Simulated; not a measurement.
**Al3H3OS: single points with varied inputs**

Aim: run Al3H3OS under a spread of inputs, and see what each costs and gives.

The runs use an electronic-structure code, Gaussian basis; the settings change from run to run.

## (1) The relaxed structure

The geometry comes from an earlier relaxation with PBE0-D4 in a triple-zeta def2 set; it is a stationary point, not always the lowest conformer.

8 atoms, charge 0, spin multiplicity 1.

Atoms are counted from 1 here; the program's logs count them from 0.

Bond lengths: O1–Al2 1.698 Å, O1–H6 0.955 Å, Al2–Al3 2.588 Å, Al2–H7 1.585 Å, Al3–Al4 2.410 Å, Al3–S5 2.235 Å, Al4–S5 2.208 Å, Al4–H8 1.582 Å. Angles: Al2–O1–H6 124.6°, O1–Al2–Al3 120.0°, O1–Al2–H7 114.9°, Al3–Al2–H7 125.1°, Al2–Al3–Al4 176.1°, Al2–Al3–S5 127.3°, Al4–Al3–S5 56.6°, Al3–Al4–S5 57.7°, Al3–Al4–H8 175.0°, S5–Al4–H8 127.3°, Al3–S5–Al4 65.7°.

## (2) B3LYP5/def2-TZVP

Options: charge +1, multiplicity 2, finite nuclei, high accuracy.

The input, in.yaml:

```yaml
crystal:
  periodic: [false, false, false]
  atoms:
    - {symbol: O, position_ang: [0.084242, 2.912472, 0.883029]}
    - {symbol: Al, position_ang: [0.460761, 1.914388, -0.438496]}
    - {symbol: Al, position_ang: [-0.124237, -0.605363, -0.364018]}
    - {symbol: Al, position_ang: [-0.811504, -2.915795, -0.368175]}
    - {symbol: S, position_ang: [1.030583, -2.234423, 0.640144]}
    - {symbol: H, position_ang: [-0.296028, 2.604967, 1.703723]}
    - {symbol: H, position_ang: [1.121587, 2.659852, -1.670672]}
    - {symbol: H, position_ang: [-1.373304, -4.393197, -0.441437]}
basis:
  gaussian: {orbitals: def2-TZVP, nuclear_model: gaussian}
total_charge: 1
magnetization: {spin_polarized: true, initial_magnetization: 1}
hamiltonian: {xc: {name: B3LYP5}}
accuracy: high
output: {forces: true}
```

Launch:

```
> dft run in.yaml --threads 2 --pin off --events-out ev --progress --plain --max-ram 4352MiB
```

The log of the run, shortened:

```text
Functional definition: B3LYP5
  name "B3LYP5"
  cite "Stephens, Devlin, Chabalowski & Frisch, J. Phys. Chem. 98, 11623 (1994) doi:10.1021/j100096a001"
  cite "Becke, Phys. Rev. A 38, 3098 (1988) doi:10.1103/PhysRevA.38.3098"
  cite "Lee, Yang & Parr, Phys. Rev. B 37, 785 (1988) doi:10.1103/PhysRevB.37.785"
  cite "Vosko, Wilk & Nusair, Can. J. Phys. 58, 1200 (1980) doi:10.1139/p80-159"
[...]
3373 factors; integrals over basis functions are off by at most 2.1e-8 eV
[...]
mean field -32714.46153405 eV, -1202.2342867179 hartree, gradient 8.8e-8 eV, S^2 0.756814; 0 other end points of the search recorded, 0 dependent functions left out
[...]
reference -32714.46158034 eV, -1202.2342884191 hartree; 33, 32 occupied and 164, 165 virtual orbitals, 3373 factors
Total energy: -32714.46158034 eV, -1202.2342884191 hartree
Atom 0 at     0.084242     2.912472     0.883029 Å, force     0.112234    -0.751639    -0.439112 eV/Å
Atom 1 at     0.460761     1.914388    -0.438496 Å, force     0.018977     1.437382    -0.129063 eV/Å
Atom 2 at    -0.124237    -0.605363    -0.364018 Å, force     0.968572     0.849273     0.447590 eV/Å
Atom 3 at    -0.811504    -2.915795    -0.368175 Å, force     0.155525    -2.095355     0.469791 eV/Å
Atom 4 at     1.030583    -2.234423     0.640144 Å, force    -0.897072     0.402943    -0.627835 eV/Å
Atom 5 at    -0.296028     2.604967     1.703723 Å, force    -0.135260     0.156719     0.369341 eV/Å
Atom 6 at     1.121587     2.659852    -1.670672 Å, force    -0.059439    -0.411223     0.085310 eV/Å
Atom 7 at    -1.373304    -4.393197    -0.441437 Å, force    -0.163537     0.411899    -0.176023 eV/Å
Dipole moment:    -0.654428    -0.590146    -0.345504 e Å
```

It took 42 s on 2 threads of Arm Neoverse V1, shared host; peak memory 1.3 GiB.

Largest force 2.153 eV/Å, ⟨S²⟩ 0.757.

## (3) revPBE0/cc-pVTZ-DK

Options: charge +1, multiplicity 2, density fitting with def2-universal-jkfit, D3(BJ) with three-body dispersion.

in.yaml: that of step 2 with these lines changed.

```diff
@@ -12,7 +12,6 @@
 basis:
-  gaussian: {orbitals: def2-TZVP, nuclear_model: gaussian}
+  gaussian: {orbitals: cc-pVTZ-DK, fitting: {mean_field: def2-universal-jkfit}}
 total_charge: 1
 magnetization: {spin_polarized: true, initial_magnetization: 1}
-hamiltonian: {xc: {name: B3LYP5}}
-accuracy: high
+hamiltonian: {xc: {name: revPBE0}, dispersion: d3bjatm}
 output: {forces: true}
```

The command is unchanged.

The log of the run, shortened:

```text
Functional definition: revPBE0
  name "revPBE0"
  cite "Zhang & Yang, Phys. Rev. Lett. 80, 890 (1998) doi:10.1103/PhysRevLett.80.890"
  cite "Adamo & Barone, J. Chem. Phys. 110, 6158 (1999) doi:10.1063/1.478522"
  cite "Perdew, Burke & Ernzerhof, Phys. Rev. Lett. 77, 3865 (1996) doi:10.1103/PhysRevLett.77.3865"
[...]
643 factors; integrals over basis functions are off by at most 1.1e0 eV
[...]
mean field -32779.28598970 eV, -1204.6165415233 hartree, gradient 8.9e-5 eV, S^2 0.759780; 0 other end points of the search recorded, 0 dependent functions left out
[...]
reference -32779.28604116 eV, -1204.6165434147 hartree; 33, 32 occupied and 175, 176 virtual orbitals, 643 factors
Total energy: -32779.65632326 eV, -1204.6301510308 hartree
Relativity: scalar
Atom 0 at     0.084242     2.912472     0.883029 Å, force    -0.012189    -0.665573    -0.091739 eV/Å
Atom 1 at     0.460761     1.914388    -0.438496 Å, force    -0.002832     1.257268    -0.172949 eV/Å
Atom 2 at    -0.124237    -0.605363    -0.364018 Å, force     1.014141     0.936595     0.465708 eV/Å
Atom 3 at    -0.811504    -2.915795    -0.368175 Å, force     0.174475    -2.096343     0.482691 eV/Å
Atom 4 at     1.030583    -2.234423     0.640144 Å, force    -0.924913     0.424741    -0.648576 eV/Å
Atom 5 at    -0.296028     2.604967     1.703723 Å, force    -0.041946     0.175217     0.144446 eV/Å
Atom 6 at     1.121587     2.659852    -1.670672 Å, force    -0.014307    -0.375416     0.001568 eV/Å
Atom 7 at    -1.373304    -4.393197    -0.441437 Å, force    -0.192428     0.343510    -0.181150 eV/Å
Dipole moment:    -0.656052    -0.607584    -0.345253 e Å
```

It took 9.5 s on 2 threads of Arm Neoverse V1, shared host; peak memory 0.49 GiB.

Largest force 2.158 eV/Å, ⟨S²⟩ 0.760.

## (4) wB97M-V/def2-SVP

This run has coordinates scaled by 0.92, density fitting with def2-universal-jkfit.

The input, in.yaml:

```yaml
crystal:
  periodic: [false, false, false]
  atoms:
    - {symbol: O, position_ang: [0.077502, 2.679474, 0.812387]}
    - {symbol: Al, position_ang: [0.423900, 1.761237, -0.403416]}
    - {symbol: Al, position_ang: [-0.114298, -0.556934, -0.334896]}
    - {symbol: Al, position_ang: [-0.746583, -2.682531, -0.338721]}
    - {symbol: S, position_ang: [0.948136, -2.055669, 0.588932]}
    - {symbol: H, position_ang: [-0.272345, 2.396569, 1.567426]}
    - {symbol: H, position_ang: [1.031860, 2.447064, -1.537018]}
    - {symbol: H, position_ang: [-1.263440, -4.041742, -0.406122]}
basis:
  gaussian: {orbitals: def2-SVP, fitting: {mean_field: def2-universal-jkfit}}
hamiltonian: {xc: {name: wB97M-V}}
output: {forces: true}
```

The command is unchanged.

The log of the run, shortened:

```text
Functional definition: wB97M-V
  name "wB97M-V"
  cite "Mardirossian & Head-Gordon, J. Chem. Phys. 144, 214110 (2016) doi:10.1063/1.4952647"
  cite "Becke, J. Chem. Phys. 107, 8554 (1997) doi:10.1063/1.475007"
  cite "Vydrov & Van Voorhis, J. Chem. Phys. 133, 244103 (2010) doi:10.1063/1.3521275"
  # Of w^i u^j: cxij and so on, Table III.
[...]
  gx(w, u) = 1 - cx + cx01*u + cx10*w
  gss(w, u) = css00 + css04*u^4 + css10*w + css20*w^2 + css43*w^4*u^3
  gos(w, u) = cos00 + cos10*w + (cos20 + cos21*u)*w^2 + (cos60 + cos61*u)*w^6
[...]
      + integral(e_c_pw_mod_opposite_spin*gos(b97_w_opposite, b97_u_opposite)) + vv10(b, c)
643 factors; integrals over basis functions are off by at most 3.2e-1 eV
643 factors; integrals over basis functions are off by at most 4.1e-7 eV
[...]
mean field -32708.94954358 eV, -1202.0317248041 hartree, gradient 7.7e-5 eV, S^2 0.000000; 0 other end points of the search recorded, 0 dependent functions left out
[...]
reference -32708.94959948 eV, -1202.0317268584 hartree; 33, 33 occupied and 68, 68 virtual orbitals, 643 factors
Total energy: -32708.94959948 eV, -1202.0317268584 hartree
Atom 0 at     0.077502     2.679474     0.812387 Å, force     0.874741     4.921212    -0.195953 eV/Å
Atom 1 at     0.423900     1.761237    -0.403416 Å, force     0.879710    -2.809004    -3.280392 eV/Å
Atom 2 at    -0.114298    -0.556934    -0.334896 Å, force    -1.285366     2.491931    -1.316078 eV/Å
Atom 3 at    -0.746583    -2.682531    -0.338721 Å, force    -2.512092    -0.979136    -1.356284 eV/Å
Atom 4 at     0.948136    -2.055669     0.588932 Å, force     4.183033    -1.197368     2.785619 eV/Å
Atom 5 at    -0.272345     2.396569     1.567426 Å, force    -2.342179    -1.443118     5.219212 eV/Å
Atom 6 at     1.031860     2.447064    -1.537018 Å, force     0.946933     1.012792    -1.762565 eV/Å
Atom 7 at    -1.263440    -4.041742    -0.406122 Å, force    -0.744781    -1.997308    -0.093559 eV/Å
Dipole moment:    -0.256243     0.011470     0.103432 e Å
```

Wall time 9 s (2 threads of Arm Neoverse V1, shared host); peak memory 0.34 GiB.

Largest force 5.900 eV/Å, dipole 1.33 D.

## (5) r2SCAN50/def2-TZVPP

Options: coordinates scaled by 1.25, D4 dispersion, high accuracy.

The input, in.yaml:

```yaml
crystal:
  periodic: [false, false, false]
  atoms:
    - {symbol: O, position_ang: [0.105302, 3.640590, 1.103787]}
    - {symbol: Al, position_ang: [0.575952, 2.392985, -0.548119]}
    - {symbol: Al, position_ang: [-0.155296, -0.756703, -0.455022]}
    - {symbol: Al, position_ang: [-1.014380, -3.644743, -0.460218]}
    - {symbol: S, position_ang: [1.288228, -2.793029, 0.800180]}
    - {symbol: H, position_ang: [-0.370035, 3.256209, 2.129654]}
    - {symbol: H, position_ang: [1.401983, 3.324815, -2.088340]}
    - {symbol: H, position_ang: [-1.716630, -5.491497, -0.551796]}
basis:
  gaussian: {orbitals: def2-TZVPP}
hamiltonian: {xc: {name: r2SCAN50}, dispersion: d4}
accuracy: high
output: {forces: true}
```

Same command.

The log of the run, shortened:

```text
Functional definition: r2SCAN50
  name "r2SCAN50"
  cite "Bursch, Neugebauer, Ehlert & Grimme, J. Chem. Phys. 156, 134105 (2022) doi:10.1063/5.0086040"
  cite "Furness, Kaplan, Ning, Perdew & Sun, J. Phys. Chem. Lett. 11, 8208 (2020) doi:10.1021/acs.jpclett.0c02405"
  cite "Furness, Kaplan, Ning, Perdew & Sun, J. Phys. Chem. Lett. 11, 9248 (2020) doi:10.1021/acs.jpclett.0c03077"
  parent r2scan
[...]
3852 factors; integrals over basis functions are off by at most 9.3e-8 eV
[...]
mean field -32713.36152718 eV, -1202.1938622112 hartree, gradient 9.7e-8 eV, S^2 0.000000; 0 other end points of the search recorded, 0 dependent functions left out
[...]
reference -32713.36152787 eV, -1202.1938622365 hartree; 33, 33 occupied and 208, 208 virtual orbitals, 3852 factors
Total energy: -32713.45522041 eV, -1202.1973053736 hartree
Atom 0 at     0.105302     3.640590     1.103787 Å, force    -1.497846    -4.107036     2.071653 eV/Å
Atom 1 at     0.575952     2.392985    -0.548119 Å, force    -0.346119     2.262187     1.679303 eV/Å
Atom 2 at    -0.155296    -0.756703    -0.455022 Å, force     1.114240    -1.902552     1.059074 eV/Å
Atom 3 at    -1.014380    -3.644743    -0.460218 Å, force     1.764563    -0.099132     1.108693 eV/Å
Atom 4 at     1.288228    -2.793029     0.800180 Å, force    -3.409335     0.994990    -2.276004 eV/Å
Atom 5 at    -0.370035     3.256209     2.129654 Å, force     2.631298     1.639216    -5.846828 eV/Å
Atom 6 at     1.401983     3.324815    -2.088340 Å, force    -1.122521    -1.222407     2.121258 eV/Å
Atom 7 at    -1.716630    -5.491497    -0.551796 Å, force     0.865720     2.434734     0.082851 eV/Å
Dipole moment:    -0.732379     0.020257    -0.539692 e Å
```

Wall time 50 s (2 threads of Arm Neoverse V1, shared host); peak memory 1.4 GiB.

Largest force 6.618 eV/Å, dipole 4.37 D.

(Part 1 of 2 ends here.)
